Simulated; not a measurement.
# Zr3N2: one candidate structure, part 2 of 2

Where does Zr3N2 go from the start given, structure listed in a database for this formula (R-3c, No. 167)?

DFT r2SCAN, scalar-relativistic, plane waves, PAW. The steps go on from the part before.

### Step 4. Variant: mp_grid.grid [15, 15, 15]

Contents of input.yaml:

```yaml
crystal:
  lattice:
    - [2.8236184305, 1.6302168609, 5.2360161678]
    - [-2.8236184305, 1.6302168609, 5.2360161678]
    - [0.0, -3.2604337218, 5.2360161678]
  atoms:
    - { symbol: Zr, position: [0.4247874527, 0.0752125473, 0.75] }
    - { symbol: Zr, position: [0.0752125473, 0.75, 0.4247874527] }
    - { symbol: Zr, position: [0.75, 0.4247874527, 0.0752125473] }
    - { symbol: Zr, position: [0.25, 0.5752125473, 0.9247874527] }
    - { symbol: Zr, position: [0.9247874527, 0.25, 0.5752125473] }
    - { symbol: Zr, position: [0.5752125473, 0.9247874527, 0.25] }
    - { symbol: "N", position: [0.3385032834, 0.3385032834, 0.3385032834] }
    - { symbol: "N", position: [0.1614967166, 0.1614967166, 0.1614967166] }
    - { symbol: "N", position: [0.8385032834, 0.8385032834, 0.8385032834] }
    - { symbol: "N", position: [0.6614967166, 0.6614967166, 0.6614967166] }
basis:
  ecutwfc: 500
kpoints:
  mp_grid: { grid: [15, 15, 15] }
hamiltonian:
  xc: r2scan
scf:
  occupations: { method: gaussian, width: 0.1 }
output:
  forces: true
  eigenvalues: true
  stress: true
```

The run is started by

```bash
> dft run input.yaml --threads 1 --pin off --max-ram 3072MiB --backend cpu --events-out ev --progress --plain --runs-dir out
```

The log of the run, shortened:

```text
Warning: RAYON_NUM_THREADS=1 ignored (pool sized by the plan → 1); use --threads N
[...]
Pseudopotentials: kind: paw
Pseudopotential: Zr, paw, valence charge 12, recommended cutoff 500 eV (meta_gga), Zr.paw
Pseudopotential: N, paw, valence charge 5, recommended cutoff 500 eV (meta_gga), N.paw
Functional definition: r2SCAN
[...]
Crystal: 10 atoms, lattice volume = 144.612 Å³
Basis set: ecut = 500 eV, 3709 PW (Γ), exchange–correlation on 180×180×180 points (64 copies of the dense FFT grid, shifted against one another)
Bands: 56, of which v1, the nominal top of the filled ones, is band 46 counted from 1 (45 counted from 0)
Symmetry: 12 space group operations
Space group: R-3c (ITA 167), of the structure as read, at distance tolerance 5.2e-5 Å
k-points: 344 of 3375
[...]
SCF converged after 8 iterations
Free energy (F): -26725.257987 eV
[...]
E sigma→0 (E₀):  -26725.248518 eV
Entropy (-TS):   -0.018938 eV (-1.894 meV/atom)
Fermi energy:    15.655851 eV
[...]
--- Forces (eV/Å), atoms counted from 1 ---
  atom   1  Zr     0.00177212     0.00000000    -0.00000000
  atom   2  Zr    -0.00088606    -0.00153470     0.00000000
  atom   3  Zr    -0.00088606     0.00153470     0.00000000
  atom   4  Zr     0.00088606    -0.00153470    -0.00000000
  atom   5  Zr     0.00088606     0.00153470    -0.00000000
  atom   6  Zr    -0.00177212    -0.00000000     0.00000000
  atom   7  N     -0.00000000     0.00000000    -0.00109212
  atom   8  N     -0.00000000    -0.00000000     0.00109212
[...]
--- Stress (GPa, compression-positive) ---
        0.008109       0.000000       0.000000
        0.000000       0.008109      -0.000000
        0.000000       0.000000      -0.015477
  P = ⅓ Tr σ = 0.0002 GPa (0.002 kbar)
--- Band table (eV; the first three rows and the last of 344) ---
[...]
```

Wall time 5.8 min (1 thread of Arm Neoverse V2, shared host); peak memory 2.4 GiB.

| run | ending | energy change | pressure (GPa) | gap (eV) | force (eV/Å) | cycles | time |
| --- | --- | --- | --- | --- | --- | --- | --- |
| step 3 | converged | 0 | 0.0 | 0.00 | 0.00 | - | 11 min |
| variant | converged | 0.0 meV/atom | 0.0 | 0.00 | 0.00 | 8 | 5.8 min |

Changing the k-point mesh hardly moves the energy: 0.0 meV/atom.

### Step 5. Results

What follows sums up all 2 parts. Changes of volume or cell count from the first structure of part 1.

Formation energies count from the elements, computed with the same settings in runs not shown here.

```
                          quantity                                                                        value
               cell (conventional)  a = 5.647 Å, b = 5.647 Å, c = 15.708 Å, α = 90.00°, β = 90.00°, γ = 120.00°
                       space group                                                               R-3c (No. 167)
                            volume                                                                14.46 Å³/atom
                   gap on the mesh                                                                 none (metal)
formation energy from the elements                                                               -1.586 eV/atom
```

What this shows: The space group stayed R-3c, and from the first guess the volume went from 14.48 to 14.46 Å³/atom. With -1.59 eV/atom it lies under the elements, which doesn't yet make it stable against other compounds of them.
